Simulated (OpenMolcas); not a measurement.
# Rh²⁺ among point charges: CASSCF and CASPT2 levels and susceptibility

Aim: the splitting of the states of Rh²⁺ in the field of 6 point charges, its lowest levels with spin-orbit coupling and its magnetic susceptibility.

Program: OpenMolcas 26.06. Level of theory: state-averaged CASSCF and CASPT2, spin-orbit coupling by RASSI with atomic mean-field integrals. These are calculated values, not measurements, unless marked.

## 1. The system

```
Species                           : Rh²⁺ (rhodium, Z = 45, 43 electrons)
Basis                             : ANO-RCC-VDZP [6s5p3d1f], 43 functions
Scalar Hamiltonian                : DKH2, point nucleus
Inactive shells                   : 1s 2s 2p 3s 3p 3d 4s 4p
Active space                      : 7 electrons in 5 orbitals (4d)
Some configurations of this space : 4d⁷
Orbitals                          : optimised for each spin and parity, averaged over all roots
```

The outer shells:

4d7
```
4d [↑↓][↑↓][↑ ][↑ ][↑ ]
```

The ion sits among 6 point charges of -1.36 e arranged as a trigonal antiprism (D3d), 2.01 Å from the ion, with a polar angle of 48.2° against the regular 54.74°.

Each step is its own input file, run in one work folder so that later steps find the files of earlier ones. Labels, J, g values, rates, χT and fits are worked out afterwards by a script from the matrices that RASSI stores. The input lists half of the charges; inversion (Group=XYZ) makes the rest.

## 2. One- and two-electron integrals

File a.inp:

```
&GATEWAY
Coord
1

Rh 0.0 0.0 0.0
Basis=ANO-RCC-VDZP
Group=XYZ
NoMove
AngMom=0.0 0.0 0.0
AMFI
XField
3 Angstrom 0
0.000000 1.497643 1.340584 -1.360000
1.296997 -0.748821 1.340584 -1.360000
1.296997 0.748821 -1.340584 -1.360000
&SEWARD
```

Launch:

```sh
> OMP_NUM_THREADS=1 MOLCAS_MEM=1689 MOLCAS_PROJECT=a pymolcas a.inp > a.log
```

Standard output:

```text
Basis set label: RH.ANO-RCC...6S5P3D1F.

      Electronic valence basis set:
      ------------------
      Associated Effective Charge  45.000000 au
      Associated Actual Charge     45.000000 au
      Nuclear Model: Point charge

      Shell  nPrim  nBasis  Cartesian Spherical Contaminant
         s      21       6        X
         p      18       5        X
         d      13       3                 X
         f       6       1                 X
                  Relativistic Douglas-Kroll-Hess integrals:
                    - DKH order of Hamiltonian: 2
                    - DKH order of Properties : 0
                  Atomic mean-field integrals
```

## 3. CASSCF: quartets of even parity, 10 roots

File a.inp:

```
&RASSCF
FileOrb=start.orb
Symmetry=1
Spin=4
nActEl=7 0 0
Inactive=9 9
Ras2=5 0
CIRoot=10 10 1
SDav=10
CIMx=300
Iter=120 100
PrWF=0.3
OrbListing=Nothing
MaxOrb=0
>>> COPY $Project.JobIph JOB001
```

start.orb holds the contracted functions of the basis, ordered by shell, or the orbitals of the step before.

Standard output, shortened:

```text
[...]
      Number of active orbitals                  5
[...]
      Spin quantum number                      1.5
[...]
      Active orbitals                            5   0
[...]
      Number of CSFs                            10
      Number of root(s) required                10
[...]
      Convergence after 15 iterations
[...]
      Natural orbitals and occupation numbers for root  1
      sym 1:   1.999537   1.000463   1.999537   1.000463   1.000000
      Natural orbitals and occupation numbers for root  2
      sym 1:   1.991094   1.000000   1.991094   1.008906   1.008906
      Natural orbitals and occupation numbers for root  3
      sym 1:   1.008907   1.000000   1.991093   1.008907   1.991093
::    RASSCF root number  1 Total energy:  -4783.96109194
::    RASSCF root number  2 Total energy:  -4783.95932000
::    RASSCF root number  3 Total energy:  -4783.95932000
[...]
::    RASSCF root number  7 Total energy:  -4783.90401051
::    RASSCF root number  8 Total energy:  -4783.86676234
::    RASSCF root number  9 Total energy:  -4783.86115309
::    RASSCF root number 10 Total energy:  -4783.86115303
```

## 4. CASSCF: doublets of even parity, 40 roots

File a.inp:

```
&RASSCF
FileOrb=start.orb
Symmetry=1
Spin=2
nActEl=7 0 0
Inactive=9 9
Ras2=5 0
CIRoot=40 40 1
SDav=40
CIMx=300
Iter=120 100
PrWF=0.3
OrbListing=Nothing
MaxOrb=0
>>> COPY $Project.JobIph JOB002
```

Standard output, shortened:

```text
[...]
      Number of active orbitals                  5
[...]
      Spin quantum number                      0.5
[...]
      Active orbitals                            5   0
[...]
      Number of CSFs                            40
      Number of root(s) required                40
[...]
      Convergence after 11 iterations
[...]
      Natural orbitals and occupation numbers for root  1
      sym 1:   0.129850   1.940928   1.972880   1.007956   1.948386
      Natural orbitals and occupation numbers for root  2
      sym 1:   1.009168   1.958093   1.933925   0.129250   1.969563
      Natural orbitals and occupation numbers for root  3
      sym 1:   1.001846   1.941364   1.113581   1.001846   1.941364
::    RASSCF root number  1 Total energy:  -4783.91648764
::    RASSCF root number  2 Total energy:  -4783.91648762
::    RASSCF root number  3 Total energy:  -4783.89570555
[...]
::    RASSCF root number 27 Total energy:  -4783.80802269
::    RASSCF root number 28 Total energy:  -4783.80802268
::    RASSCF root number 29 Total energy:  -4783.79251758
::    RASSCF root number 30 Total energy:  -4783.79251758
```

## 5. RASSI: spin-orbit coupling between the states

File a.inp:

```
&RASSI
NrOfJobIphs=2 10 40
1 2 3 4 5 6 7 8 9 10
1 2 3 4 5 6 7 8 9 10 11 12 13 14 15 16 17 18 19 20 21 22 23 24 25 26 27
28 29 30 31 32 33 34 35 36 37 38 39 40
IphNames
JOB001
JOB002
EJob
SpinOrbit
DIPRint=1.0
SOCoupling=1000.0
Subsets=2
Property=9
'ANGMOM' 1 'ANGMOM' 2 'ANGMOM' 3 'MLTPL  1' 1 'MLTPL  1' 2 'MLTPL  1' 3
'AMFI' 1 'AMFI' 2 'AMFI' 3
SOProperty=3
'ANGMOM' 1 'ANGMOM' 2 'ANGMOM' 3
```

Standard output:

```text
SPIN-FREE ENERGIES:
  (Shifted by EMIN (a.u.) =      -4783.9610919352)

 SF State       Relative EMIN(au)   Rel lowest level(eV)    D:o, cm**(-1)      L_eff

     1             0.0000000000        0.0000000000              0.0000         2.8
     2             0.0017719319        0.0482167245            388.8941         3.0
     3             0.0017719319        0.0482167245            388.8941         3.0
     4             0.0301870496        0.8214314671           6625.2916         3.0
     5             0.0368409055        1.0024921090           8085.6442         2.9
     6             0.0368409222        1.0024925649           8085.6478         2.9
    11             0.0446042964        1.2137447365           9789.5115         3.9
    12             0.0446043201        1.2137453838           9789.5167         3.9
     7             0.0570814296        1.5532648292          12527.9257         2.4
    13             0.0653863822        1.7792541001          14350.6521         4.5
    14             0.0711221943        1.9353334993          15609.5174         3.8
    15             0.0721006597        1.9619589009          15824.2657         4.2
    16             0.0721006642        1.9619590213          15824.2667         4.2
    17             0.0756017817        2.0572292839          16592.6732         3.9
    18             0.0756017932        2.0572295954          16592.6757         3.9
    19             0.0872403320        2.3739303714          19147.0397         3.0
    20             0.0872403354        2.3739304639          19147.0405         3.0
     8             0.0943295935        2.5668390021          20702.9528         2.2
    21             0.0957863770        2.6064801005          21022.6798         4.0
    22             0.0967284141        2.6321142375          21229.4330         2.8
     9             0.0999388458        2.7194745330          21934.0413         1.1
    10             0.0999389041        2.7194761200          21934.0541         1.1
    23             0.1012635721        2.7555221742          22224.7852         4.6
    24             0.1012635787        2.7555223516          22224.7866         4.6
    25             0.1094811512        2.9791338928          24028.3353         3.2
    26             0.1094811530        2.9791339404          24028.3357         3.2
    27             0.1116515710        3.0381940232          24504.6874         4.3
    28             0.1135939259        3.0910481922          24930.9850         4.6
    29             0.1239013698        3.3715280298          27193.2075         4.2
    30             0.1261186056        3.4318620890          27679.8345         3.7
    31             0.1261186074        3.4318621393          27679.8349         3.7
    32             0.1309438871        3.5631646881          28738.8613         3.9
    33             0.1309438900        3.5631647679          28738.8620         3.9
    34             0.1373066306        3.7363037607          30135.3221         3.7
    35             0.1373066353        3.7363038878          30135.3232         3.7
    36             0.1385057377        3.7689331267          30398.4957         2.6
    37             0.1530692498        4.1652264787          33594.8172         4.4
    38             0.1530692549        4.1652266177          33594.8183         4.4
    39             0.1685743521        4.5871418063          36997.7938         2.9
    40             0.1685743532        4.5871418354          36997.7940         2.9
Eigenvalues of complex Hamiltonian:
   -----------------------------------
  (Shifted by EMIN (a.u.) =      -4783.9610919352)

 SO State       Relative EMIN(au)   Rel lowest level(eV)    D:o, cm**(-1)     J-value

     1            -0.0066322114        0.0000000000              0.0000         3.3
     2            -0.0066322114        0.0000000000              0.0000         3.3
     3            -0.0037693435        0.0779026054            628.3269         2.8
     4            -0.0037693435        0.0779026054            628.3269         2.8
     5            -0.0033364413        0.0896824739            723.3379         3.2
     6            -0.0033364413        0.0896824739            723.3379         3.2
     7             0.0012628708        0.2148361329           1732.7703         2.5
     8             0.0012628708        0.2148361329           1732.7703         2.5
     9             0.0017508854        0.2281156846           1839.8771         2.9
    10             0.0017508854        0.2281156846           1839.8771         2.9
    11             0.0051150490        0.3196592415           2578.2257         2.7
    12             0.0051150490        0.3196592415           2578.2257         2.7
    13             0.0285184335        0.9564977758           7714.6748         1.8
    14             0.0285184335        0.9564977758           7714.6748         1.8
    15             0.0297229509        0.9892743651           7979.0359         2.0
    16             0.0297229509        0.9892743651           7979.0359         2.0
    17             0.0344532897        1.1179934395           9017.2252         2.9
    18             0.0344532897        1.1179934395           9017.2252         2.9
    19             0.0355689723        1.1483527109           9262.0892         3.0
    20             0.0355689723        1.1483527109           9262.0892         3.0
    21             0.0356708280        1.1511243450           9284.4440         3.0
    22             0.0356708280        1.1511243450           9284.4440         3.0
    23             0.0380808455        1.2167042619           9813.3817         3.0
    24             0.0380808455        1.2167042619           9813.3817         3.0
    25             0.0428123114        1.3454540092          10851.8184         3.6
    26             0.0428123114        1.3454540092          10851.8184         3.6
    27             0.0453698514        1.4150482174          11413.1336         3.4
    28             0.0453698514        1.4150482174          11413.1336         3.4
    29             0.0563612528        1.7141394866          13825.4673         1.7
    30             0.0563612528        1.7141394866          13825.4673         1.7
    31             0.0571674689        1.7360777440          14002.4113         2.0
    32             0.0571674689        1.7360777440          14002.4113         2.0
    33             0.0638790505        1.9187091819          15475.4332         4.3
    34             0.0638790505        1.9187091819          15475.4332         4.3
    35             0.0686469307        2.0484498135          16521.8620         3.6
    36             0.0686469307        2.0484498135          16521.8620         3.6
    37             0.0724205968        2.1511364985          17350.0859         3.7
    38             0.0724205968        2.1511364985          17350.0859         3.7
    39             0.0741258686        2.1975393075          17724.3498         3.6
    40             0.0741258686        2.1975393075          17724.3498         3.6
    41             0.0748723094        2.2178509972          17888.1747         2.5
Weights of the five most important spin-orbit-free states for each spin-orbit state.

 SO State  Total energy (au)           Spin-free states, spin, and weights
 -------------------------------------------------------------------------------------------------------
    1        -0.006632       1 1.5  0.3420    2 1.5  0.3195    3 1.5  0.3195   21 0.5  0.0048    4 1.5  0.0048
    2        -0.006632       1 1.5  0.3420    2 1.5  0.3195    3 1.5  0.3195   21 0.5  0.0048    4 1.5  0.0048
    3        -0.003769       1 1.5  0.7905    3 1.5  0.0778    2 1.5  0.0778    4 1.5  0.0212    5 1.5  0.0072
    4        -0.003769       1 1.5  0.7905    3 1.5  0.0778    2 1.5  0.0778    4 1.5  0.0212    5 1.5  0.0072
    5        -0.003336       2 1.5  0.4422    3 1.5  0.4422    1 1.5  0.0756    4 1.5  0.0123    5 1.5  0.0083
    6        -0.003336       2 1.5  0.4422    3 1.5  0.4422    1 1.5  0.0756    4 1.5  0.0123    5 1.5  0.0083
    7         0.001263       1 1.5  0.4671    3 1.5  0.2327    2 1.5  0.2327    5 1.5  0.0176    6 1.5  0.0176
    8         0.001263       1 1.5  0.4671    3 1.5  0.2327    2 1.5  0.2327    5 1.5  0.0176    6 1.5  0.0176
    9         0.001751       2 1.5  0.3921    3 1.5  0.3921    1 1.5  0.1429    4 1.5  0.0283    6 1.5  0.0114
   10         0.001751       2 1.5  0.3921    3 1.5  0.3921    1 1.5  0.1429    4 1.5  0.0283    6 1.5  0.0114
   11         0.005115       2 1.5  0.4448    3 1.5  0.4448    1 1.5  0.0831    5 1.5  0.0072    6 1.5  0.0072
   12         0.005115       2 1.5  0.4448    3 1.5  0.4448    1 1.5  0.0831    5 1.5  0.0072    6 1.5  0.0072
```

These steps: 11 s of run time, 1 thread of Arm Neoverse V1, shared host.

Spin-free states, with their symmetry labels:

```tsv
state	degeneracy	E (cm-1)	free-ion L (%)
4A2	1	0	F (86)
4E	2	389	F (99)
4A1	1	6625	F (100)
4E	2	8086	F (98)
2E	2	9790	G (46)
4A2	1	12528	F (64)
2A2	1	14351	H (59)
2A1	1	15610	G (82)
2E	2	15824	G (62)
2E	2	16593	G (67)
2E	2	19147	P (47)
4A2	1	20703	P (50)
2A1	1	21023	G (94)
2A2	1	21229	P (63)
4E	2	21934	P (97)
2E	2	22225	H (72)
2E	2	24028	P (31)
2A2	1	24505	G (55)
2A1	1	24931	H (78)
2A2	1	27193	H (67)
2E	2	27680	D (47)
2E	2	28739	H (49)
2E	2	30135	H (37)
2A1	1	30398	D (82)
```

With spin-orbit coupling:

```
E (cm-1)  Degeneracy  Label  2S+1               g
     0.0           2   E1/2     4  3.96 3.96 5.75
   628.3           2   E3/2     4  0.00 0.00 6.08
   723.3           2   E1/2     4  0.63 2.65 2.65
    1733           2   E1/2     4  0.86 2.83 2.83
    1840           2   E3/2     4  0.00 0.00 1.63
    2578           2   E1/2     4  0.04 0.04 1.98
    7715           2   E3/2     4  0.00 0.00 6.12
    7979           2   E1/2     4  2.41 3.45 3.45
    9017           2   E1/2     4  0.91 0.91 5.88
    9262           2   E1/2     4  0.68 2.17 2.17
    9284           2   E3/2     4  0.00 0.00 3.40
    9813           2   E1/2     4  2.42 2.71 2.71
   10852           2   E1/2     2  0.91 1.20 1.20
   11413           2   E3/2     2  0.00 0.00 3.49
   13825           2   E3/2     4  0.00 0.00 4.09
   14002           2   E1/2     4  1.42 3.28 3.28
   15475           2   E1/2     2  2.48 2.66 2.66
   16522           2   E3/2     2  0.00 0.00 1.46
   17350           2   E1/2     2  0.03 1.63 1.63
   17724           2   E1/2     2  0.97 0.97 2.27
   17888           2   E3/2     2  0.00 0.00 3.89
   18395           2   E1/2     2  0.06 0.06 0.68
   20061           2   E3/2     2  0.00 0.00 2.84
   20226           2   E1/2     2  0.86 0.86 1.87
```

The table of states holds 24 of 33 computed; the rest, higher up, is left out. Principal g values are given for doublets only; a zero marks a field direction without first-order Zeeman splitting.

Powder χT (cm³ K/mol): 2.02 at 2 K, 2.04 at 5 K, 2.06 at 10 K, 2.12 at 20 K, 2.28 at 50 K, 2.54 at 100 K, 2.81 at 150 K, 3.04 at 200 K, 3.25 at 250 K, 3.41 at 300 K.

Orbitals of the lowest block (energies include the constant potential of the surroundings):

```tsv
shell	space	energy (hartree)	mean occupation	⟨r²⟩ (bohr²)
1s	inactive	-856.1001	2.000	0.00140
2s	inactive	-125.9901	2.000	0.0236
2p	inactive	-112.5984	6.000	0.0187
3s	inactive	-22.7144	2.000	0.173
3p	inactive	-18.1836	6.000	0.175
3d	inactive	-10.9204	10.000	0.163
4s	inactive	-2.3818	2.000	1.10
4p	inactive	-1.0006	6.000	1.34
4d	RAS2		7.000	2.70
```

## 6. CASPT2: IPEA 0.25, imaginary shift 0.1 (closed shells correlated: 4s 4p)

File a.inp:

```
>>> COPY JOB001 $Project.JobIph
&CASPT2
Multistate=10 1 2 3 4 5 6 7 8 9 10
NoMult
Frozen=8 6
IPEA=0.25
Imaginary=0.1
MaxIter=60
WThr=0.0 0.3 0.05
PrWF=0.5
NoMix
>>> COPY JOB002 $Project.JobIph
&CASPT2
Multistate=40 1 2 3 4 5 6 7 8 9 10 11 12 13 14 15 16 17 18 19 20 21 22
23 24 25 26 27 28 29 30 31 32 33 34 35 36 37 38 39 40
NoMult
Frozen=8 6
IPEA=0.25
Imaginary=0.1
MaxIter=60
WThr=0.0 0.3 0.05
PrWF=0.5
NoMix
```

Launch:

```sh
> OMP_NUM_THREADS=1 MOLCAS_MEM=1689 MOLCAS_PROJECT=a pymolcas a.inp > a.log
```

Standard output, shortened:

```text
[...]
      Active orbitals                            5   0
[...]
      E2 (Variational):          -0.3319033641
      Total energy:           -4784.2929952993
[...]
::    CASPT2 Root  1     Total energy:  -4784.29299530
::    CASPT2 Root  2     Total energy:  -4784.29141700
[...]
::    CASPT2 Root 27     Total energy:  -4784.14022324
::    CASPT2 Root 28     Total energy:  -4784.14019651
::    CASPT2 Root 29     Total energy:  -4784.14199830
::    CASPT2 Root 30     Total energy:  -4784.14196581
```

This run took 3.6 s in all on 1 thread of Arm Neoverse V1, shared host.

SS-CASPT2: lowest energy less the reference's lowest, -0.3319 hartree; reference weights 0.920 to 0.931.

Spin-free states, with their symmetry labels:

```tsv
state	degeneracy	E (cm-1)	free-ion L (%)
4A2	1	0	F (86)
4E	2	344	F (99)
4A1	1	7112	F (100)
2E	2	8128	G (46)
4E	2	8487	F (98)
4A2	1	12906	F (64)
2A2	1	13128	H (59)
2A1	1	13685	G (82)
2E	2	14135	G (62)
2E	2	14810	G (67)
2E	2	16314	P (47)
2A2	1	17909	P (63)
2A1	1	20195	G (94)
4E	2	20285	P (97)
4A2	1	21173	P (50)
2E	2	21588	H (72)
2E	2	21958	P (31)
2A2	1	23413	G (55)
2A1	1	23845	H (78)
2A2	1	25910	H (67)
2E	2	26396	D (47)
2E	2	27603	H (49)
2A1	1	27873	D (82)
2E	2	28923	H (37)
```

With spin-orbit coupling:

```tsv
E (cm-1)	Degeneracy	Label	2S+1	g
0	2	E1/2	4	3.90 3.90 5.82
640	2	E3/2	4	0.00 0.00 5.95
710	2	E1/2	4	0.84 2.61 2.61
1710	2	E1/2	4	0.87 2.81 2.81
1820	2	E3/2	4	0.00 0.00 1.67
2560	2	E1/2	4	0.01 0.01 1.89
8110	2	E3/2	4	0.00 0.00 6.17
8410	2	E1/2	4	2.63 2.86 2.86
9080	2	E1/2	2	1.12 1.31 1.31
9470	2	E1/2	4	0.12 0.12 6.60
9630	2	E3/2	4	0.00 0.00 2.64
9690	2	E1/2	4	0.07 2.08 2.08
9870	2	E3/2	2	0.00 0.00 2.72
10210	2	E1/2	4	2.51 2.66 2.66
13830	2	E3/2	4	0.00 0.00 3.68
14210	2	E1/2	2	0.43 0.43 1.57
14290	2	E1/2	2	0.41 0.41 1.98
15000	2	E3/2	2	0.00 0.00 1.41
15630	2	E1/2	2	0.90 0.90 1.26
16080	2	E1/2	2	0.80 0.80 3.34
16200	2	E3/2	2	0.00 0.00 3.80
16620	2	E1/2	2	0.17 0.17 1.52
17830	2	E1/2	2	0.61 0.61 2.99
18020	2	E3/2	2	0.00 0.00 2.01
```

Powder χT (cm³ K/mol): 2.02 at 2 K, 2.04 at 5 K, 2.06 at 10 K, 2.11 at 20 K, 2.27 at 50 K, 2.54 at 100 K, 2.80 at 150 K, 3.03 at 200 K, 3.23 at 250 K, 3.39 at 300 K.

## 7. The methods side by side

A. CASSCF
B. SS-CASPT2, IPEA 0.25, imaginary shift 0.1 (closed shells correlated: 4s 4p)

```tsv
method	ground state	first state of that spin (cm-1)	first gap with spin-orbit (cm-1)	χT at 300 K
A	4A2	4E 388.9	628.3	3.41
B	4A2	4E 344	639.4	3.39
```

## 8. Outcome

| quantity | value |
| --- | --- |
| method | SS-CASPT2, IPEA 0.25, imaginary shift 0.1 (closed shells correlated: 4s 4p) |
| spin-free ground state | 4A2, 1-fold in its orbital part |
| first state of the same spin within the active space | 4E at 344 cm⁻¹ |
| lowest level | 2-fold E1/2, g = 3.90, 3.90, 5.82 |
| next level | 639.4 cm⁻¹ |
| χT at 300 K | 3.39 cm³ K/mol |
| effective moment at 300 K | 5.21 μB |

Cost by method:

```tsv
method	time of its own steps	time with the reference
A. CASSCF	11 s	11 s
B. SS-CASPT2, IPEA 0.25, imaginary shift 0.1, +4s 4p	3.6 s	15 s
```

Times are of one thread on a shared host.

The spin-free ground state (4A2) comes to 86 % from free-ion F terms and keeps the highest spin of the shell. χT at 300 K is 3.39, against 1.88 cm³ K/mol for the spin alone, so orbital moment adds to it. An active space of the d shell alone favours high spin; real ions in strong fields can be low spin. CASPT2 does not keep the components of a term degenerate, and the means are used. The field of point charges can differ much from that of real complexes. With metal d orbitals alone active, the gaps between spin states are rough; where two lie within a few thousand cm-1, their order is open. Point charges carry no covalency, so the field is a model and not that of real ligands.
